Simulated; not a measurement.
# Li5SbO5: a trial structure relaxed, part 2 of 3

Aim: relax Li5SbO5 from this start, structure reported for this formula (C2/m, No. 12), and see where it ends.

DFT PBE, scalar-relativistic, plane waves, PAW.

**3. Rough relaxation on the coarse mesh**

Contents of input.yaml:

```yaml
crystal:
  lattice:
    - [4.862, -1.992, 0.0]
    - [4.862, 1.992, 0.0]
    - [-1.88951, 0.0, 5.47513]
  atoms:
    - { symbol: Li, position: [0.307, 0.307, 0.147] }
    - { symbol: Li, position: [0.693, 0.693, 0.853] }
    - { symbol: Li, position: [0.0, 0.0, 0.5] }
    - { symbol: Li, position: [0.286, 0.286, 0.654] }
    - { symbol: Li, position: [0.714, 0.714, 0.346] }
    - { symbol: Sb, position: [0.0, 0.0, 0.0] }
    - { symbol: O, position: [0.1426, 0.1426, 0.8264] }
    - { symbol: O, position: [0.8574, 0.8574, 0.1736] }
    - { symbol: O, position: [0.1576, 0.1576, 0.314] }
    - { symbol: O, position: [0.8424, 0.8424, 0.686] }
    - { symbol: O, position: [0.5, 0.5, 0.0] }
basis:
  ecutwfc: 420
kpoints:
  mp_grid: { grid: [6, 6, 4] }
hamiltonian:
  xc: pbe
scf:
  occupations: { method: gaussian, width: 0.1 }
  lower_state_search: "off"
output:
  forces: true
  stress: true
  eigenvalues: true
relax:
  adjacent_minimum: "off"
  f_tol: 0.04
  max_steps: 70
  cell: { stress_tol: 0.4 }
```

Launch:

```console
dft run input.yaml --threads 1 --pin off --max-ram 2560MiB --backend cpu --events-out ev --progress --plain --runs-dir out
```

The log of the run:

```text
Warning: RAYON_NUM_THREADS=1 ignored (pool sized by the plan → 1); use --threads N
Engine: dft, aarch64-unknown-linux-gnu
Pseudopotentials: kind: paw
Pseudopotential: Li, paw, valence charge 3, recommended cutoff 420 eV (normal), Li.paw
Pseudopotential: Sb, paw, valence charge 15, recommended cutoff 420 eV (normal), Sb.paw
Pseudopotential: O, paw, valence charge 6, recommended cutoff 420 eV (normal), O.paw
Functional definition: PBE
  parameter kappa = 0.804
  parameter beta = 0.06672455060314922
  exchange = pbe_x(kappa = kappa, mu = beta*pi^2/3)
  correlation = pbe_c(beta = beta)
Crystal: 11 atoms, lattice volume = 106.054 Å³
Basis set: ecut = 420 eV, 2085 PW (Γ), exchange–correlation on 72×72×80 points (8 copies of the dense FFT grid, shifted against one another)
Bands: 41, of which v1, the nominal top of the filled ones, is band 30 counted from 1 (29 counted from 0)
Symmetry: 4 space group operations
Space group: C2/m (ITA 12), of the structure as read, at distance tolerance 4.7e-5 Å
k-points: 47 of 144
Non-local potential: Li, projectors of the file, l = 0: 3, l = 1: 2, l = 2: 1
Non-local potential: Sb, projectors of the file, l = 0: 2, l = 1: 2, l = 2: 2, l = 3: 2
Non-local potential: O, projectors of the file, l = 0: 2, l = 1: 2, l = 2: 1
PAW form: soft (Blöchl's): semilocal exchange-correlation on the pseudo side does not see the compensation charge
PAW one-centre angular grid: Li, 110 points (default); XC on 64 Gauss nodes
PAW one-centre angular grid: Sb, 590 points (default); XC on 64 Gauss nodes
PAW one-centre angular grid: O, 110 points (default); XC on 64 Gauss nodes
Initial density: superposition of atomic densities (neutral atoms: chi_scale 0, normalization atom), corrected by the library's trained network
Initial wavefunctions: pseudopotential atomic-orbital guess
Functional: x = pbe(κ = 0.804, μ = 0.2195149727645171), c = pbe(β = 0.06672455060314922)
SCF iter   1: F=—  HF=-10353.129534 eV  |F-HF|=—  |Δ(HF+E_count)|=         —  Δρ=1.44e-3  dr2=1.12e-3  ethr=1.77e-3  ⟨swp⟩=7.1  Hψ=9315  notcnv=0  defer=91
preconditioner: auto → Resta (q_TF=auto, 2.481 Å⁻¹)  ε∞=3.2  [insulator: Δε(μ)=3.470 eV  Ē_g=15.303 eV  σ=0.100 eV  W_gap=1.00  n_scr=24 (ndim 8)  ℏωp=22.8 eV  f_vac=0.087  D(μ)=0.00/eV (n_scr^D=0)  ε∞_Penn≈3.2]
SCF iter   2: F=—  HF=-10353.129633 eV  |F-HF|=—  |Δ(HF+E_count)|=   9.91e-5  Δρ=7.43e-4  dr2=2.56e-4  ethr=1.87e-6  ⟨swp⟩=2.0  Hψ=3283  notcnv=0  defer=107
SCF iter   3: F=—  HF=-10353.130029 eV  |F-HF|=—  |Δ(HF+E_count)|=   3.96e-4  Δρ=3.19e-4  dr2=7.39e-5  ethr=4.26e-7  ⟨swp⟩=2.1  Hψ=2507  notcnv=0  defer=107
SCF iter   4: F=—  HF=-10353.130179 eV  |F-HF|=—  |Δ(HF+E_count)|=   1.50e-4  Δρ=1.03e-4  dr2=1.11e-5  ethr=1.23e-7  ⟨swp⟩=2.0  Hψ=2733  notcnv=0  defer=107
SCF iter   5: F=—  HF=-10353.130186 eV  |F-HF|=—  |Δ(HF+E_count)|=   7.32e-6  Δρ=4.53e-5  dr2=2.70e-6  ethr=1.85e-8  ⟨swp⟩=2.0  Hψ=2757  notcnv=0  defer=107
SCF iter   6: F=—  HF=-10353.130192 eV  |F-HF|=—  |Δ(HF+E_count)|=   5.94e-6  Δρ=2.06e-5  dr2=5.44e-7  ethr=4.49e-9  ⟨swp⟩=2.0  Hψ=2846  notcnv=0  defer=107
SCF iter   7: F=—  HF=-10353.130193 eV  |F-HF|=—  |Δ(HF+E_count)|=   5.46e-7  Δρ=9.71e-6  dr2=1.07e-7  ethr=9.06e-10  ⟨swp⟩=2.1  Hψ=2504  notcnv=0  defer=107
SCF iter   8: F=-10353.130193 eV  HF=-10353.130193 eV  |F-HF|=1.88e-8  |Δ(HF+E_count)|=   1.13e-7  Δρ=5.96e-6  dr2=3.46e-8  ethr=1.67e-10  ⟨swp⟩=10.7  Hψ=9738  notcnv=0
SCF 1 converged in 8 iterations: F = -10353.130193 eV  dr2 = 3.46e-8
relax step   1: F+E_penalty+E_count = -10353.13019286 eV  Δ(F+E_penalty+E_count) = +0.000e0 eV  max|allowed force component| = 8.179e-1 eV/Å  Δτ_max = 0.0000 Å  P = +5.947 GPa  Ω = 106.054 Å³  (8 SCF iters, dr2 threshold 1.00e-7 eV, accepted)
Crystal: 11 atoms, lattice volume = 108.460 Å³
Basis set: ecut = 420 eV, 2109 PW (Γ), exchange–correlation on 72×72×80 points (8 copies of the dense FFT grid, shifted against one another)
Initial density: handed on by an earlier stage of this run
Initial wavefunctions: those handed on with the density
iter 1 solved again at ethr=5.07e-5 eV; its pass at ethr=3.10e-3 eV (dr2=3.04e-2 eV) is discarded
SCF iter   1: F=—  HF=-10353.224335 eV  |F-HF|=—  |Δ(HF+E_count)|=         —  Δρ=6.33e-3  dr2=3.03e-2  ethr=5.07e-5  ⟨swp⟩=2.6  Hψ=8345  notcnv=0
preconditioner: auto → Resta (q_TF=auto, 2.472 Å⁻¹)  ε∞=3.3  [insulator: Δε(μ)=3.101 eV  Ē_g=15.026 eV  σ=0.100 eV  W_gap=1.00  n_scr=24 (ndim 8)  ℏωp=22.6 eV  f_vac=0.092  D(μ)=0.00/eV (n_scr^D=0)  ε∞_Penn≈3.3]
SCF iter   2: F=—  HF=-10353.217575 eV  |F-HF|=—  |Δ(HF+E_count)|=   6.76e-3  Δρ=2.32e-3  dr2=2.54e-3  ethr=5.06e-5  ⟨swp⟩=2.5  Hψ=2750  notcnv=0
SCF iter   3: F=—  HF=-10353.217424 eV  |F-HF|=—  |Δ(HF+E_count)|=   1.52e-4  Δρ=1.07e-3  dr2=7.61e-4  ethr=4.24e-6  ⟨swp⟩=2.1  Hψ=2550  notcnv=0
SCF iter   4: F=—  HF=-10353.217543 eV  |F-HF|=—  |Δ(HF+E_count)|=   1.19e-4  Δρ=5.99e-4  dr2=3.06e-4  ethr=1.27e-6  ⟨swp⟩=2.3  Hψ=2621  notcnv=0
SCF iter   5: F=—  HF=-10353.217527 eV  |F-HF|=—  |Δ(HF+E_count)|=   1.59e-5  Δρ=1.10e-4  dr2=2.19e-5  ethr=5.09e-7  ⟨swp⟩=2.0  Hψ=2670  notcnv=0
SCF iter   6: F=—  HF=-10353.217552 eV  |F-HF|=—  |Δ(HF+E_count)|=   2.50e-5  Δρ=5.26e-5  dr2=3.88e-6  ethr=3.64e-8  ⟨swp⟩=2.0  Hψ=2545  notcnv=0
SCF iter   7: F=—  HF=-10353.217556 eV  |F-HF|=—  |Δ(HF+E_count)|=   4.50e-6  Δρ=4.36e-5  dr2=1.96e-6  ethr=1.83e-9  ⟨swp⟩=8.4  Hψ=9274  notcnv=0
SCF iter   8: F=-10353.217557 eV  HF=-10353.217557 eV  |F-HF|=2.18e-7  |Δ(HF+E_count)|=   6.78e-7  Δρ=8.91e-6  dr2=9.81e-8  ethr=1.83e-9  ⟨swp⟩=6.0  Hψ=7365  notcnv=0
SCF 2 converged in 8 iterations: F = -10353.217557 eV  dr2 = 9.81e-8
relax step   2: F+E_penalty+E_count = -10353.21755730 eV  Δ(F+E_penalty+E_count) = -8.736e-2 eV  max|allowed force component| = 1.421e-1 eV/Å  Δτ_max = 0.0197 Å  P = +1.763 GPa  Ω = 108.460 Å³  energy of the carried Pulay correction = -8.560e-3 eV  (8 SCF iters, dr2 threshold 1.10e-6 eV, accepted)
Crystal: 11 atoms, lattice volume = 109.960 Å³
Basis set: ecut = 420 eV, 2125 PW (Γ), exchange–correlation on 72×72×80 points (8 copies of the dense FFT grid, shifted against one another)
iter 1 solved again at ethr=1.46e-5 eV; its pass at ethr=3.10e-3 eV (dr2=8.77e-3 eV) is discarded
SCF iter   1: F=—  HF=-10353.228579 eV  |F-HF|=—  |Δ(HF+E_count)|=         —  Δρ=2.59e-3  dr2=8.41e-3  ethr=1.46e-5  ⟨swp⟩=2.0  Hψ=8153  notcnv=0
preconditioner: auto → Resta (q_TF=auto, 2.466 Å⁻¹)  ε∞=3.3  [insulator: Δε(μ)=3.003 eV  Ē_g=14.929 eV  σ=0.100 eV  W_gap=1.00  n_scr=24 (ndim 8)  ℏωp=22.4 eV  f_vac=0.092  D(μ)=0.00/eV (n_scr^D=0)  ε∞_Penn≈3.3]
SCF iter   2: F=—  HF=-10353.226903 eV  |F-HF|=—  |Δ(HF+E_count)|=   1.68e-3  Δρ=1.22e-3  dr2=1.21e-3  ethr=1.40e-5  ⟨swp⟩=2.0  Hψ=2537  notcnv=0
SCF iter   3: F=—  HF=-10353.226748 eV  |F-HF|=—  |Δ(HF+E_count)|=   1.55e-4  Δρ=5.06e-4  dr2=4.28e-4  ethr=2.02e-6  ⟨swp⟩=2.0  Hψ=2467  notcnv=0
SCF iter   4: F=—  HF=-10353.226741 eV  |F-HF|=—  |Δ(HF+E_count)|=   6.93e-6  Δρ=2.31e-4  dr2=5.79e-5  ethr=7.14e-7  ⟨swp⟩=2.6  Hψ=2935  notcnv=0
SCF iter   5: F=—  HF=-10353.226742 eV  |F-HF|=—  |Δ(HF+E_count)|=   8.78e-7  Δρ=7.97e-5  dr2=8.12e-6  ethr=9.65e-8  ⟨swp⟩=2.0  Hψ=2633  notcnv=0
SCF iter   6: F=—  HF=-10353.226751 eV  |F-HF|=—  |Δ(HF+E_count)|=   8.91e-6  Δρ=4.20e-5  dr2=1.93e-6  ethr=1.35e-8  ⟨swp⟩=2.0  Hψ=2574  notcnv=0
SCF iter   7: F=-10353.226752 eV  HF=-10353.226752 eV  |F-HF|=3.25e-7  |Δ(HF+E_count)|=   8.06e-7  Δρ=1.86e-5  dr2=4.55e-7  ethr=1.83e-9  ⟨swp⟩=6.7  Hψ=8536  notcnv=0
SCF 3 converged in 7 iterations: F = -10353.226752 eV  dr2 = 4.55e-7
relax step   3: F+E_penalty+E_count = -10353.22675190 eV  Δ(F+E_penalty+E_count) = -9.195e-3 eV  max|allowed force component| = 8.825e-2 eV/Å  Δτ_max = 0.0198 Å  P = +0.070 GPa  Ω = 109.960 Å³  energy of the carried Pulay correction = -1.380e-2 eV  (7 SCF iters, dr2 threshold 1.10e-6 eV, accepted)
Crystal: 11 atoms, lattice volume = 110.149 Å³
iter 1 solved again at ethr=4.49e-6 eV; its pass at ethr=3.10e-3 eV (dr2=2.69e-3 eV) is discarded
SCF iter   1: F=—  HF=-10353.229807 eV  |F-HF|=—  |Δ(HF+E_count)|=         —  Δρ=1.54e-3  dr2=2.78e-3  ethr=4.49e-6  ⟨swp⟩=2.1  Hψ=7990  notcnv=0
preconditioner: auto → Resta (q_TF=auto, 2.466 Å⁻¹)  ε∞=3.3  [insulator: Δε(μ)=2.982 eV  Ē_g=14.917 eV  σ=0.100 eV  W_gap=1.00  n_scr=24 (ndim 8)  ℏωp=22.4 eV  f_vac=0.091  D(μ)=0.00/eV (n_scr^D=0)  ε∞_Penn≈3.3]
SCF iter   2: F=—  HF=-10353.229532 eV  |F-HF|=—  |Δ(HF+E_count)|=   2.75e-4  Δρ=8.92e-4  dr2=6.05e-4  ethr=4.49e-6  ⟨swp⟩=2.0  Hψ=2447  notcnv=0
SCF iter   3: F=—  HF=-10353.229489 eV  |F-HF|=—  |Δ(HF+E_count)|=   4.28e-5  Δρ=4.07e-4  dr2=2.17e-4  ethr=1.01e-6  ⟨swp⟩=2.0  Hψ=2601  notcnv=0
SCF iter   4: F=—  HF=-10353.229512 eV  |F-HF|=—  |Δ(HF+E_count)|=   2.25e-5  Δρ=1.03e-4  dr2=9.80e-6  ethr=3.62e-7  ⟨swp⟩=2.6  Hψ=2870  notcnv=0
SCF iter   5: F=—  HF=-10353.229511 eV  |F-HF|=—  |Δ(HF+E_count)|=   5.31e-7  Δρ=4.57e-5  dr2=1.76e-6  ethr=1.63e-8  ⟨swp⟩=2.0  Hψ=2749  notcnv=0
SCF iter   6: F=-10353.229512 eV  HF=-10353.229512 eV  |F-HF|=6.91e-8  |Δ(HF+E_count)|=   8.89e-7  Δρ=1.91e-5  dr2=3.06e-7  ethr=8.11e-10  ⟨swp⟩=6.9  Hψ=8524  notcnv=0
SCF 4 converged in 6 iterations: F = -10353.229512 eV  dr2 = 3.06e-7
relax step   4: F+E_penalty+E_count = -10353.22951217 eV  Δ(F+E_penalty+E_count) = -2.760e-3 eV  max|allowed force component| = 6.071e-2 eV/Å  Δτ_max = 0.0218 Å  P = -0.180 GPa  Ω = 110.149 Å³  energy of the carried Pulay correction = -1.446e-2 eV  (6 SCF iters, dr2 threshold 4.87e-7 eV, accepted)
Crystal: 11 atoms, lattice volume = 110.010 Å³
Basis set: ecut = 420 eV, 2121 PW (Γ), exchange–correlation on 72×72×80 points (8 copies of the dense FFT grid, shifted against one another)
iter 1 solved again at ethr=1.81e-6 eV; its pass at ethr=3.10e-3 eV (dr2=1.09e-3 eV) is discarded
SCF iter   1: F=—  HF=-10353.231159 eV  |F-HF|=—  |Δ(HF+E_count)|=         —  Δρ=1.11e-3  dr2=1.14e-3  ethr=1.81e-6  ⟨swp⟩=2.0  Hψ=7982  notcnv=0
preconditioner: auto → Resta (q_TF=auto, 2.466 Å⁻¹)  ε∞=3.2  [insulator: Δε(μ)=3.007 eV  Ē_g=14.936 eV  σ=0.100 eV  W_gap=1.00  n_scr=24 (ndim 8)  ℏωp=22.4 eV  f_vac=0.091  D(μ)=0.00/eV (n_scr^D=0)  ε∞_Penn≈3.2]
SCF iter   2: F=—  HF=-10353.231036 eV  |F-HF|=—  |Δ(HF+E_count)|=   1.22e-4  Δρ=6.28e-4  dr2=3.32e-4  ethr=1.81e-6  ⟨swp⟩=1.3  Hψ=2103  notcnv=0
SCF iter   3: F=—  HF=-10353.231093 eV  |F-HF|=—  |Δ(HF+E_count)|=   5.65e-5  Δρ=4.30e-4  dr2=1.97e-4  ethr=5.53e-7  ⟨swp⟩=2.0  Hψ=2622  notcnv=0
SCF iter   4: F=—  HF=-10353.231053 eV  |F-HF|=—  |Δ(HF+E_count)|=   4.02e-5  Δρ=6.27e-5  dr2=3.26e-6  ethr=3.28e-7  ⟨swp⟩=2.0  Hψ=2368  notcnv=0
SCF iter   5: F=—  HF=-10353.231054 eV  |F-HF|=—  |Δ(HF+E_count)|=   9.58e-7  Δρ=3.29e-5  dr2=7.70e-7  ethr=9.07e-10  ⟨swp⟩=8.2  Hψ=9337  notcnv=0
SCF iter   6: F=-10353.231054 eV  HF=-10353.231054 eV  |F-HF|=4.53e-8  |Δ(HF+E_count)|=   2.79e-7  Δρ=8.74e-6  dr2=5.05e-8  ethr=9.07e-10  ⟨swp⟩=5.0  Hψ=7277  notcnv=0
SCF 5 converged in 6 iterations: F = -10353.231054 eV  dr2 = 5.05e-8
relax step   5: F+E_penalty+E_count = -10353.23105406 eV  Δ(F+E_penalty+E_count) = -1.542e-3 eV  max|allowed force component| = 1.771e-2 eV/Å  Δτ_max = 0.0137 Å  P = +0.021 GPa  Ω = 110.010 Å³  energy of the carried Pulay correction = -1.398e-2 eV  (6 SCF iters, dr2 threshold 5.44e-7 eV, accepted)
Initial wavefunctions: pseudopotential atomic-orbital guess (no wavefunctions were taken with the density)
iter 1 solved again at ethr=1.14e-7 eV; its pass at ethr=3.10e-3 eV (dr2=6.83e-5 eV) is discarded
SCF iter   1: F=—  HF=-10353.247388 eV  |F-HF|=—  |Δ(HF+E_count)|=         —  Δρ=3.87e-4  dr2=2.08e-5  ethr=1.14e-7  ⟨swp⟩=3.0  Hψ=14221  notcnv=0  defer=1
preconditioner: auto → Resta (q_TF=auto, 2.466 Å⁻¹)  ε∞=3.2  [insulator: Δε(μ)=3.011 eV  Ē_g=14.936 eV  σ=0.100 eV  W_gap=1.00  n_scr=24 (ndim 8)  ℏωp=22.4 eV  f_vac=0.091  D(μ)=0.00/eV (n_scr^D=0)  ε∞_Penn≈3.2]
SCF iter   2: F=—  HF=-10353.248222 eV  |F-HF|=—  |Δ(HF+E_count)|=   8.34e-4  Δρ=1.86e-4  dr2=5.60e-6  ethr=3.47e-8  ⟨swp⟩=2.1  Hψ=2832  notcnv=0
SCF iter   3: F=—  HF=-10353.248447 eV  |F-HF|=—  |Δ(HF+E_count)|=   2.25e-4  Δρ=7.82e-5  dr2=7.03e-7  ethr=9.34e-9  ⟨swp⟩=2.1  Hψ=2458  notcnv=0
SCF iter   4: F=—  HF=-10353.248490 eV  |F-HF|=—  |Δ(HF+E_count)|=   4.23e-5  Δρ=6.79e-6  dr2=3.74e-8  ethr=1.17e-9  ⟨swp⟩=2.0  Hψ=2867  notcnv=0
SCF iter   5: F=-10353.248490 eV  HF=-10353.248490 eV  |F-HF|=7.03e-9  |Δ(HF+E_count)|=   5.04e-9  Δρ=2.24e-6  dr2=3.86e-9  ethr=1.17e-11  ⟨swp⟩=7.8  Hψ=7588  notcnv=0
SCF 6 converged in 5 iterations: F = -10353.248490 eV  dr2 = 3.86e-9
relax step   6: F+E_penalty+E_count = -10353.24848963 eV  Δ(F+E_penalty+E_count) = -1.744e-2 eV  max|allowed force component| = 1.807e-2 eV/Å  Δτ_max = 0.0000 Å  P = +0.271 GPa  Ω = 110.010 Å³  stress off target by 3.84e-1 GPa  SCF on the basis re-selected at this cell (its energy is not comparable with the rows above)  (5 SCF iters)
basis re-selected at this cell: Δ(F+E_penalty+E_count) = -1.744e-2 eV, ΔP = +0.250 GPa vs the last step (what re-selecting the basis moved, of the pressure what is left beyond the Pulay correction that the steps carried, after the strain that the cell walked since its last selection, with what the two solves' SCF thresholds leave and, on support functions, any second-order correction that the steps lacked; it is no measure of the basis error at this ecutwfc). This SCF's stress stands 3.84e-1 GPa from its target on what of the cell is left free (relax.cell.stress_tol is 4.00e-1 GPa) and its largest allowed force component is 1.81e-2 eV/Å (relax.f_tol is 4.00e-2 eV/Å): within both
SCF converged after 5 iterations
Free energy (F): -10353.248490 eV
Harris-Foulkes:  -10353.248490 eV  (|F-HF|=7.03e-9)
Internal energy: -10353.248490 eV  (E = F + TS)
E sigma→0 (E₀):  -10353.248490 eV
Fermi energy:    6.325979 eV
--- Per-component energies (eV) ---
  E_band       = -651.484421
  E_kinetic    = 1204.123422
  E_local      = -4575.607672  (includes V_loc(G=0)·N_el)
  E_nonlocal   = 445.946954
  E_hartree    = 1835.343071
  E_xc         = -566.407904
  E_vxc        = -643.656259  (∫ρ·V_xc dr)
  E_paw        = -5480.950685  (= ΣΔE_a)
  E_vpaw       = -752.989616  (= ΣTr[D̂ρ^β])
  E_aug_tail   = 0.012304  (compensation charges beyond the density's cutoff)
  E_ewald      = -3215.707979
  E_smearing   = -0.000000  (= −TS)
  E_closure    = 0.000000  (closes the sum)
  Σ components = -10353.248490   (vs F -10353.248490, Δ=0.00e0)
--- Forces (eV/Å), atoms counted from 1 ---
  atom   1  Li     0.00012542     0.00000000     0.00757739
  atom   2  Li    -0.00012542    -0.00000000    -0.00757739
  atom   3  Li     0.00000000     0.00000000     0.00000000
  atom   4  Li     0.00052039     0.00000000    -0.00486273
  atom   5  Li    -0.00052039    -0.00000000     0.00486273
  atom   6  Sb     0.00000000    -0.00000000     0.00000000
  atom   7  O      0.00659925     0.00000000     0.01807388
  atom   8  O     -0.00659925    -0.00000000    -0.01807388
  atom   9  O      0.00883865     0.00000000     0.00092664
  atom  10  O     -0.00883865    -0.00000000    -0.00092664
  atom  11  O      0.00000000    -0.00000000     0.00000000
  max |Σ_I F_I| component: 3.60e-28 eV/Å
--- Stress (GPa, compression-positive) ---
        0.223342       0.000000       0.026294
        0.000000       0.383888       0.000000
        0.026293       0.000000       0.204818
  P = ⅓ Tr σ = 0.2707 GPa (2.707 kbar)
--- Band table (eV; the first three rows and the last of 47) ---
  k-point 0: bands = ["-38.3229", "-38.1448", "-38.1066", "-38.0060", "-37.9797", "-23.4168", "-23.2847", "-23.1848", "-23.1596", "-23.0916", "-13.3019", "-11.5126", "-11.2648", "-10.9150", "-10.5633", "-1.4297", "-0.8910", "0.0780", "1.1905", "2.0271", "2.4948", "3.1761", "3.4705", "3.5558", "3.6560", "3.7602", "4.1154", "4.1701", "4.2242", "4.5743", "7.8314", "10.3703", "12.8801", "13.6696", "14.7087", "14.7735", "15.3063", "15.7238", "16.2522", "16.6104", "16.9785"]
  k-point 1: bands = ["-38.3228", "-38.1443", "-38.1069", "-38.0072", "-37.9789", "-23.4169", "-23.2848", "-23.1848", "-23.1596", "-23.0917", "-13.2886", "-11.5395", "-11.3027", "-10.8815", "-10.5545", "-1.2537", "-0.8935", "0.2188", "0.9517", "2.1164", "2.5870", "3.1596", "3.2583", "3.4618", "3.7588", "3.7769", "3.8267", "4.1046", "4.2108", "4.4492", "8.3274", "10.3987", "13.3072", "13.3476", "14.6386", "14.7918", "15.3694", "15.7248", "16.2751", "16.3668", "17.1655"]
  k-point 2: bands = ["-38.3227", "-38.1438", "-38.1071", "-38.0083", "-37.9781", "-23.4169", "-23.2849", "-23.1848", "-23.1596", "-23.0918", "-13.2748", "-11.5848", "-11.3014", "-10.8767", "-10.5384", "-1.0316", "-0.8955", "0.3690", "0.6851", "2.2270", "2.7121", "3.0991", "3.1423", "3.2416", "3.5437", "3.6974", "3.9091", "4.0428", "4.2381", "4.3759", "8.8536", "10.3567", "13.0160", "13.8949", "14.4975", "14.8051", "15.6595", "15.7180", "15.7286", "16.3120", "17.2867"]
  k-point 46: bands = ["-38.3223", "-38.1433", "-38.1073", "-38.0090", "-37.9779", "-23.4167", "-23.2849", "-23.1846", "-23.1596", "-23.0916", "-13.1838", "-11.6405", "-11.2665", "-10.8398", "-10.7484", "-1.1507", "-0.9984", "0.8933", "1.1810", "2.7304", "2.7777", "2.8112", "3.1447", "3.1849", "3.2544", "3.6642", "3.7603", "3.8656", "4.1726", "4.2231", "8.7070", "10.9615", "12.9368", "13.7479", "14.0564", "15.1723", "15.1980", "15.2803", "16.0585", "16.4974", "16.8140"]
--- Relaxed structure (5 steps of the walk, 5 accepted, 1 SCFs on fresh bases) ---
  F+E_penalty+E_count = -10353.24848963 eV   max|allowed force component| = 1.807e-2 eV/Å   (the final SCF, on the basis selected at the relaxed cell)
  cell:  # Å, volume = 110.0104 Å³
    - [4.89596450967286, -2.029674509547063, -0.005207873369143671]
    - [4.89596450967286, 2.029674509547063, -0.005207873369143682]
    - [-1.9085741843668376, -1.3804783119211506e-17, 5.5373012161116115]
  atoms:
    - { symbol: Li, position: [0.3108618262404581, 0.3108618262404581, 0.1385646361760537] }
    - { symbol: Li, position: [0.6891381737595417, 0.6891381737595417, 0.8614353638239461] }
    - { symbol: Li, position: [-2.7755575615628914e-17, -2.7755575615628914e-17, 0.49999999999999983] }
    - { symbol: Li, position: [0.2869673929472349, 0.2869673929472349, 0.6569058928725489] }
    - { symbol: Li, position: [0.713032607052765, 0.713032607052765, 0.343094107127451] }
    - { symbol: Sb, position: [-6.414412156870565e-20, -6.414412156870565e-20, -4.320503828576912e-20] }
    - { symbol: O, position: [0.1437755060379512, 0.1437755060379512, 0.824641802357403] }
    - { symbol: O, position: [0.856224493962049, 0.856224493962049, 0.17535819764259677] }
    - { symbol: O, position: [0.15824175737357746, 0.15824175737357746, 0.31752503675283156] }
    - { symbol: O, position: [0.8417582426264224, 0.8417582426264224, 0.6824749632471683] }
    - { symbol: O, position: [0.49999999999999994, 0.49999999999999994, 1.0842021724855044e-19] }
```

Wall time 88 s (1 thread of Arm Neoverse V1, shared host); peak memory 0.47 GiB.

Step by step:

| step | E - E(step 1) (eV/cell) | largest force component (eV/Å) | pressure (GPa) | volume (Å³) |
| --- | --- | --- | --- | --- |
| 1 | 0.0000 | 0.8179 | 5.95 | 106.05 |
| 2 | -0.0874 | 0.1421 | 1.76 | 108.46 |
| 3 | -0.0966 | 0.0882 | 0.07 | 109.96 |
| 4 | -0.0993 | 0.0607 | -0.18 | 110.15 |
| 5 | -0.1009 | 0.0177 | 0.02 | 110.01 |
| 6 | -0.1183 | 0.0181 | 0.27 | 110.01 |

Step 1 is the start. Step 6 repeats the geometry before it on a plane-wave basis chosen anew for that cell, so its energy need not be comparable with the rows above.

Lengths and angles in the start's conventional setting:

|  | before | after | change |
| --- | --- | --- | --- |
| a (Å) | 9.724 | 9.792 | +0.7 % |
| b (Å) | 3.984 | 4.059 | +1.9 % |
| c (Å) | 5.792 | 5.857 | +1.1 % |
| β (°) | 109.04 | 109.08 | 0.0 % |
| volume (Å³/atom) | 9.64 | 10.00 | +3.7 % |
| shortest distance (Å) | 1.946 | 1.957 | +0.6 % |
| space group (0.01 Å) | C2/m | C2/m | same |

Forces and stress were held to the start's 4 operations: a distortion of lower symmetry was not tested.

(Continued in part 3 of 3.)
